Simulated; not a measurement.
# SiAsH3+ (quartet): one geometry, many settings

Aim: run SiAsH3+ (quartet) at one geometry under a spread of methods and options, and see what each costs and gives.

Program: an electronic-structure code, Gaussian basis. Level of theory: the settings change from run to run. These are calculated values, not measurements.

23 further runs of the same task are left out: 2 for a known fault of the program, 13 that didn't finish, 8 set aside as unsound or not needed.

## Step 1: The geometry

The geometry is a PBE0/def2-TZVP stationary point (not a proven minimum) of the parent state, kept for this charge and spin. No spin-orbit coupling is included. The filled d shell of As may be among the frozen orbitals whatever the setting's name suggests; the logs give the count.

5 atoms, charge 1, spin multiplicity 4.

Atoms are counted from 1 here; the program's logs count them from 0.

Bond lengths: Si1–As2 2.357 Å, Si1–H3 1.488 Å, Si1–H4 1.488 Å, Si1–H5 1.488 Å. Angles: As2–Si1–H3 110.3°, As2–Si1–H4 110.3°, As2–Si1–H5 110.3°, H3–Si1–H4 108.7°, H3–Si1–H5 108.7°, H4–Si1–H5 108.7°.

## Step 2: CCSD on UHF/def2-SVP

Contents of in.yaml:

```yaml
crystal:
  periodic: [false, false, false]
  atoms:
    - {symbol: Si, position_ang: [-1.650542, -0.011519, 0.004128]}
    - {symbol: As, position_ang: [0.706158, 0.004928, -0.001766]}
    - {symbol: H, position_ang: [-2.175948, 1.381149, 0.007507]}
    - {symbol: H, position_ang: [-2.158302, -0.715039, 1.213602]}
    - {symbol: H, position_ang: [-2.164376, -0.711463, -1.204855]}
basis:
  gaussian: {orbitals: def2-SVP}
total_charge: 1
magnetization: {spin_polarized: true, initial_magnetization: 3}
hamiltonian: {pseudopotentials: {relativity: scalar}}
correlation: {method: ccsd, electrons: outside_noble_gas}
output: {forces: true}
```

Started as:

```
$ dft run in.yaml --threads 1 --pin off --events-out ev --progress --plain --max-ram 2393MiB
```

The program printed:

```text
Functional definition: HF
  name "HF"
  cite "Fock, Z. Phys. 61, 126 (1930) doi:10.1007/BF01340294"
  parent pbe
  exchange = exact_x
  correlation = 0
635 factors; integrals over basis functions are off by at most 1.2e-3 eV
mean field evaluation 1: about -69228.6002 eV, gradient 9.0e0 eV
mean field evaluation 2: about -69228.6054 eV, gradient 9.0e0 eV
mean field evaluation 4: about -69229.6950 eV, gradient 1.1e0 eV
mean field evaluation 8: about -69229.7197 eV, gradient 1.4e-1 eV
mean field evaluation 16: about -69229.5678 eV, gradient 2.9e0 eV
mean field evaluation 32: about -69226.7716 eV, gradient 6.7e-2 eV
mean field evaluation 64: about -69226.7448 eV, gradient 9.6e-2 eV
mean field -69229.72062354 eV, -2544.1453073251 hartree, gradient 2.4e-6 eV, S^2 3.755170; 2 other end points of the search recorded, 0 dependent functions left out
determinant -69229.72062354 eV, -2544.1453073251 hartree, with singles and doubles -69234.90879931 eV, -2544.3359692680 hartree
determinant -69226.77184302 eV, -2544.0369416397 hartree, with singles and doubles -69232.01459357 eV, -2544.2296091689 hartree
determinant -69226.75179793 eV, -2544.0362049963 hartree, with singles and doubles -69231.99510529 eV, -2544.2288929876 hartree
19 core orbitals not correlated: weight in the atoms' cores, before any rotation towards them, 1.000 or more for the frozen orbitals, at most 0.000 for the correlated occupied ones
reference -69229.72062354 eV, -2544.1453073251 hartree; 7, 4 occupied and 39, 42 virtual orbitals, 635 factors
second order -4.15100271 eV of doubles, -0.00000000 eV of singles
cycle   1  -5.18826582 eV  change   -9.0e-5 eV  update   3.7e-4
cycle   2  -5.18832278 eV  change   -5.7e-5 eV  update   2.2e-4
cycle   3  -5.18830831 eV  change    1.4e-5 eV  update   7.7e-5
cycle   4  -5.18829275 eV  change    1.6e-5 eV  update   3.3e-5
cycle   5  -5.18832681 eV  change   -3.4e-5 eV  update   8.7e-6
cycle   6  -5.18833682 eV  change   -1.0e-5 eV  update   2.2e-6
cycle   7  -5.18833730 eV  change   -4.8e-7 eV  update   7.2e-7
the calculation of the forces begins
Total energy: -69234.90896084 eV, -2544.3359752042 hartree
Relativity: scalar
Atom 0 at    -1.650542    -0.011519     0.004128 Å, force    -3.701598    -0.025834     0.009258 eV/Å
Atom 1 at     0.706158     0.004928    -0.001766 Å, force     1.476271     0.010303    -0.003692 eV/Å
Atom 2 at    -2.175948     1.381149     0.007507 Å, force     0.741303     0.072952    -0.001754 eV/Å
Atom 3 at    -2.158302    -0.715039     1.213602 Å, force     0.742159    -0.028797     0.056787 eV/Å
Atom 4 at    -2.164376    -0.711463    -1.204855 Å, force     0.741864    -0.028624    -0.060599 eV/Å
Dipole moment:    -0.206649    -0.001442     0.000517 e Å
```

Run time: 8 s. Hardware: 1 thread of Arm Neoverse V2, shared host.

From the report: ⟨S²⟩ of the determinant 3.755 (pure quartet: 3.75); correlation -5.1883 eV; T1 0.016; largest double amplitude 0.05.

## Step 3: NEVPT2(3,5)/STO-3G

Contents of in.yaml:

```yaml
crystal:
  periodic: [false, false, false]
  atoms:
    - {symbol: Si, position_ang: [-1.650542, -0.011519, 0.004128]}
    - {symbol: As, position_ang: [0.706158, 0.004928, -0.001766]}
    - {symbol: H, position_ang: [-2.175948, 1.381149, 0.007507]}
    - {symbol: H, position_ang: [-2.158302, -0.715039, 1.213602]}
    - {symbol: H, position_ang: [-2.164376, -0.711463, -1.204855]}
basis:
  gaussian: {orbitals: STO-3G, fitting: {mean_field: def2-universal-jkfit}}
total_charge: 1
magnetization: {spin_polarized: false, initial_magnetization: 3}
correlation: {method: sc_nevpt2, electrons: all, active_space: {window: {electrons: 3, orbitals: 5}}}
accuracy: high
scf: {lower_state_search: light}
```

The command is unchanged.

The program printed:

```text
Functional definition: HF
  name "HF"
  cite "Fock, Z. Phys. 61, 126 (1930) doi:10.1007/BF01340294"
  parent pbe
  exchange = exact_x
  correlation = 0
448 factors; integrals over basis functions are off by at most 1.7e-2 eV
mean field evaluation 1: about -67929.9656 eV, gradient 7.6e0 eV
mean field evaluation 2: about -67930.5151 eV, gradient 2.1e0 eV
mean field evaluation 4: about -67930.6209 eV, gradient 3.0e-1 eV
mean field evaluation 8: about -67930.6236 eV, gradient 1.4e-8 eV
mean field -67930.62360067 eV, -2496.4043722942 hartree, gradient 1.4e-8 eV, S^2 3.750000; 0 other end points of the search recorded, 0 dependent functions left out
reference -67930.62360067 eV, -2496.4043722942 hartree; 26, 23 occupied and 4, 7 virtual orbitals, 448 factors
state -67930.62657099 eV, -2496.4044814515 hartree
state -67930.62657099 eV, -2496.4044814515 hartree; corrected -67931.92245093 eV, -2496.4521041608 hartree
WARN: 2 active orbitals are nearly empty or full. The corrections depend on them more than the energy does, and are more stable in an active space without them
Total energy: -67931.92245093 eV, -2496.4521041608 hartree
```

Wall time 1.1 s (1 thread of Arm Neoverse V2, shared host).

From the report: 6 determinants; active occupations 1.00, 1.00, 1.00, 0.00, 0.00. The report marks this result as in doubt.

## Step 4: CISD/cc-pVDZ

Contents of in.yaml:

```yaml
crystal:
  periodic: [false, false, false]
  atoms:
    - {symbol: Si, position_ang: [-1.650542, -0.011519, 0.004128]}
    - {symbol: As, position_ang: [0.706158, 0.004928, -0.001766]}
    - {symbol: H, position_ang: [-2.175948, 1.381149, 0.007507]}
    - {symbol: H, position_ang: [-2.158302, -0.715039, 1.213602]}
    - {symbol: H, position_ang: [-2.164376, -0.711463, -1.204855]}
basis:
  gaussian: {orbitals: cc-pVDZ}
total_charge: 1
magnetization: {spin_polarized: false, initial_magnetization: 3}
correlation: {active_space: {ras: {orbitals: [4, 3, 34], electrons: 11, max_holes: 2, max_particles: 2}, fixed_orbitals: true}}
scf: {lower_state_search: off}
```

The command is unchanged.

The program printed:

```text
Functional definition: HF
  name "HF"
  cite "Fock, Z. Phys. 61, 126 (1930) doi:10.1007/BF01340294"
  parent pbe
  exchange = exact_x
  correlation = 0
these checks for a lower state are left out or cut short: stability, starts, cluster_reference, orbital_swaps, neighbouring_geometries, increment
640 factors; integrals over basis functions are off by at most 1.0e-3 eV
mean field evaluation 1: about -68694.2018 eV, gradient 1.1e1 eV
mean field evaluation 2: about -68694.2046 eV, gradient 1.1e1 eV
mean field evaluation 4: about -68695.4669 eV, gradient 1.5e0 eV
mean field evaluation 8: about -68695.4985 eV, gradient 3.9e-3 eV
mean field -68695.49847992 eV, -2524.5130056559 hartree, gradient 1.7e-6 eV, S^2 3.750000; 0 other end points of the search recorded, 0 dependent functions left out
reference -68695.49847992 eV, -2524.5130056559 hartree; 26, 23 occupied and 34, 37 virtual orbitals, 640 factors
state -68700.34879202 eV, -2524.6912513376 hartree
Total energy: -68700.34879202 eV, -2524.6912513376 hartree
Checks for a lower state left out: stability, starts, cluster_reference, orbital_swaps, neighbouring_geometries, increment
```

It took 6 s on 1 thread of Arm Neoverse V2, shared host.

From the report: 123,867 determinants.

## Step 5: CCSD(T) on ROHF/def2-mTZVP

in.yaml, as its differences from that of step 4:

```diff
@@ -9,6 +9,6 @@
 basis:
-  gaussian: {orbitals: cc-pVDZ}
+  gaussian: {orbitals: def2-mTZVP}
 total_charge: 1
 magnetization: {spin_polarized: false, initial_magnetization: 3}
-correlation: {active_space: {ras: {orbitals: [4, 3, 34], electrons: 11, max_holes: 2, max_particles: 2}, fixed_orbitals: true}}
-scf: {lower_state_search: off}
+correlation: {method: ccsd_t, electrons: valence}
+output: {forces: true}
```

The command is unchanged.

The program printed:

```text
Functional definition: HF
  name "HF"
  cite "Fock, Z. Phys. 61, 126 (1930) doi:10.1007/BF01340294"
  parent pbe
  exchange = exact_x
  correlation = 0
665 factors; integrals over basis functions are off by at most 8.5e-4 eV
mean field evaluation 1: about -68694.7530 eV, gradient 1.1e1 eV
mean field evaluation 2: about -68694.7530 eV, gradient 1.1e1 eV
mean field evaluation 4: about -68696.1352 eV, gradient 2.2e0 eV
mean field evaluation 8: about -68696.1701 eV, gradient 4.2e-2 eV
mean field evaluation 16: about -68696.1353 eV, gradient 2.2e0 eV
mean field evaluation 32: about -68692.7759 eV, gradient 2.8e0 eV
mean field evaluation 64: about -68692.6992 eV, gradient 1.0e-3 eV
mean field -68696.17007466 eV, -2524.5376863072 hartree, gradient 2.3e-6 eV, S^2 3.750000; 3 other end points of the search recorded, 0 dependent functions left out
determinant -68696.17007466 eV, -2524.5376863072 hartree, with singles and doubles -68703.53558703 eV, -2524.8083638943 hartree
determinant -68692.81844571 eV, -2524.4145162150 hartree, with singles and doubles -68700.67682478 eV, -2524.7033063193 hartree
determinant -68692.69918152 eV, -2524.4101333372 hartree, with singles and doubles -68700.70509776 eV, -2524.7043453323 hartree
14 core orbitals not correlated: weight in the atoms' cores, before any rotation towards them, 1.000 or more for the frozen orbitals, at most 0.000 for the correlated occupied ones
reference -68696.17007466 eV, -2524.5376863072 hartree; 12, 9 occupied and 41, 44 virtual orbitals, 665 factors
second order -6.58728254 eV of doubles, -0.03942550 eV of singles
cycle   1  -7.36508542 eV  change    4.3e-4 eV  update   4.5e-4
cycle   2  -7.36526494 eV  change   -1.8e-4 eV  update   2.6e-4
cycle   3  -7.36515196 eV  change    1.1e-4 eV  update   9.2e-5
cycle   4  -7.36514416 eV  change    7.8e-6 eV  update   4.2e-5
cycle   5  -7.36520973 eV  change   -6.6e-5 eV  update   1.1e-5
cycle   6  -7.36522289 eV  change   -1.3e-5 eV  update   3.5e-6
cycle   7  -7.36522213 eV  change    7.6e-7 eV  update   8.9e-7
perturbative correction -0.20098207 eV, -0.0073859547 hartree
the calculation of the forces begins
mean field evaluation 96: about -68696.1704 eV, gradient 1.2e-2 eV
Total energy: -68703.73627885 eV, -2524.8157391829 hartree
Atom 0 at    -1.650542    -0.011519     0.004128 Å, force    -3.363085    -0.023471     0.008411 eV/Å
Atom 1 at     0.706158     0.004928    -0.001766 Å, force     1.298323     0.009061    -0.003247 eV/Å
Atom 2 at    -2.175948     1.381149     0.007507 Å, force     0.687189     0.157397    -0.001493 eV/Å
Atom 3 at    -2.158302    -0.715039     1.213602 Å, force     0.689118    -0.071688     0.130314 eV/Å
Atom 4 at    -2.164376    -0.711463    -1.204855 Å, force     0.688454    -0.071298    -0.133985 eV/Å
Dipole moment:    -0.235828    -0.001646     0.000590 e Å
```

It took 27 s on 1 thread of Arm Neoverse V2, shared host; peak memory 0.32 GiB.

From the report: correlation -7.5662 eV; T1 0.016; largest double amplitude 0.05.

## Step 6: CCSD(T) on ROHF/cc-pVDZ

in.yaml, as its differences from that of step 5:

```diff
@@ -9,3 +9,3 @@
 basis:
-  gaussian: {orbitals: def2-mTZVP}
+  gaussian: {orbitals: cc-pVDZ}
 total_charge: 1
@@ -13,2 +13,4 @@
 correlation: {method: ccsd_t, electrons: valence}
+accuracy: high
+scf: {lower_state_search: full}
 output: {forces: true}
```

Same command.

The program printed:

```text
Functional definition: HF
  name "HF"
  cite "Fock, Z. Phys. 61, 126 (1930) doi:10.1007/BF01340294"
  parent pbe
  exchange = exact_x
  correlation = 0
1285 factors; integrals over basis functions are off by at most 4.5e-9 eV
mean field evaluation 1: about -68694.1897 eV, gradient 1.1e1 eV
mean field evaluation 2: about -68694.2040 eV, gradient 1.1e1 eV
mean field evaluation 4: about -68695.4665 eV, gradient 1.5e0 eV
mean field evaluation 8: about -68695.4985 eV, gradient 4.1e-3 eV
mean field evaluation 16: about -68695.4479 eV, gradient 1.5e0 eV
mean field evaluation 32: about -68633.6189 eV, gradient 1.3e2 eV
mean field evaluation 64: about -68695.4978 eV, gradient 2.4e-1 eV
mean field evaluation 96: about -68695.4981 eV, gradient 1.2e-1 eV
mean field evaluation 128: about -68692.2314 eV, gradient 4.1e-2 eV
mean field evaluation 160: about -68692.2341 eV, gradient 4.6e-1 eV
mean field -68695.49853994 eV, -2524.5130078615 hartree, gradient 4.2e-8 eV, S^2 3.750000; 7 other end points of the search recorded, 0 dependent functions left out
determinant -68695.49853994 eV, -2524.5130078615 hartree, with singles and doubles -68701.13216437 eV, -2524.7200397408 hartree
determinant -68692.23143473 eV, -2524.3929439595 hartree, with singles and doubles -68698.19438519 eV, -2524.6120783471 hartree
determinant -68692.10899570 eV, -2524.3884444083 hartree, with singles and doubles -68698.21721752 eV, -2524.6129174198 hartree
14 core orbitals not correlated: weight in the atoms' cores, before any rotation towards them, 1.000 or more for the frozen orbitals, at most 0.000 for the correlated occupied ones
reference -68695.49853994 eV, -2524.5130078615 hartree; 12, 9 occupied and 34, 37 virtual orbitals, 1285 factors
second order -4.56250851 eV of doubles, -0.03494377 eV of singles
cycle   1  -5.63367446 eV  change   -5.0e-5 eV  update   3.8e-4
cycle   2  -5.63372476 eV  change   -5.0e-5 eV  update   2.1e-4
cycle   3  -5.63369699 eV  change    2.8e-5 eV  update   8.1e-5
cycle   4  -5.63367838 eV  change    1.9e-5 eV  update   3.5e-5
cycle   5  -5.63372029 eV  change   -4.2e-5 eV  update   9.5e-6
cycle   6  -5.63372993 eV  change   -9.6e-6 eV  update   2.5e-6
cycle   7  -5.63373015 eV  change   -2.1e-7 eV  update   8.1e-7
cycle   8  -5.63372957 eV  change    5.7e-7 eV  update   2.5e-7
cycle   9  -5.63372947 eV  change    1.1e-7 eV  update   9.2e-8
cycle  10  -5.63372953 eV  change   -6.7e-8 eV  update   3.8e-8
cycle  11  -5.63372955 eV  change   -1.3e-8 eV  update   2.1e-8
cycle  12  -5.63372944 eV  change    1.1e-7 eV  update   6.7e-8
cycle  13  -5.63372942 eV  change    1.3e-8 eV  update   2.1e-8
cycle  14  -5.63372943 eV  change   -3.3e-9 eV  update   5.4e-9
cycle  15  -5.63372942 eV  change    1.1e-9 eV  update   1.8e-9
perturbative correction -0.13905713 eV, -0.0051102551 hartree
the calculation of the forces begins
Total energy: -68701.27132649 eV, -2524.7251538543 hartree
Atom 0 at    -1.650542    -0.011519     0.004128 Å, force    -3.479759    -0.024286     0.008703 eV/Å
Atom 1 at     0.706158     0.004928    -0.001766 Å, force     1.482706     0.010348    -0.003708 eV/Å
Atom 2 at    -2.175948     1.381149     0.007507 Å, force     0.664085     0.233938    -0.001322 eV/Å
Atom 3 at    -2.158302    -0.715039     1.213602 Å, force     0.666983    -0.110293     0.196738 eV/Å
Atom 4 at    -2.164376    -0.711463    -1.204855 Å, force     0.665985    -0.109706    -0.200411 eV/Å
Dipole moment:    -0.207535    -0.001448     0.000519 e Å
```

Wall time 43 s (1 thread of Arm Neoverse V2, shared host); peak memory 0.41 GiB.

From the report: correlation -5.7728 eV; T1 0.014; largest double amplitude 0.05.

## Step 7: The runs in one table

Where basis and cores are those of an earlier UCCSDT(Q)/cc-pVDZ run (-68700.8759 eV), and the state is the same kind, the miss against it is given. † marks a result that the program doubts.

| level | correlated | functions | energy (eV) | from UCCSDT(Q) (meV) | time |
| --- | --- | --- | --- | --- | --- |
| CCSD on UHF/def2-SVP (relativity set) | outside noble gas | 65 | -69234.9090 |  | 8 s |
| NEVPT2(3,5)/STO-3G † | all | 30 | -67931.9225 |  | 1.1 s |
| CISD/cc-pVDZ | outside noble gas | 60 | -68700.3488 | 527.2 | 6 s |
| CCSD(T) on ROHF/def2-mTZVP | valence | 67 | -68703.7363 |  | 27 s |
| CCSD(T) on ROHF/cc-pVDZ | valence | 60 | -68701.2713 |  | 43 s |

## Step 8: What came out

```
quantity                          value
    runs                              5
quickest    NEVPT2(3,5)/STO-3G †, 1.1 s
 slowest  CCSD(T) on ROHF/cc-pVDZ, 43 s
```

What this shows: Total energies in different bases, with other cores or another treatment of relativity can't be set against each other. CCSD(T) on ROHF/cc-pVDZ took 39 times as long as NEVPT2(3,5)/STO-3G †; the jobs differ in more than the method.
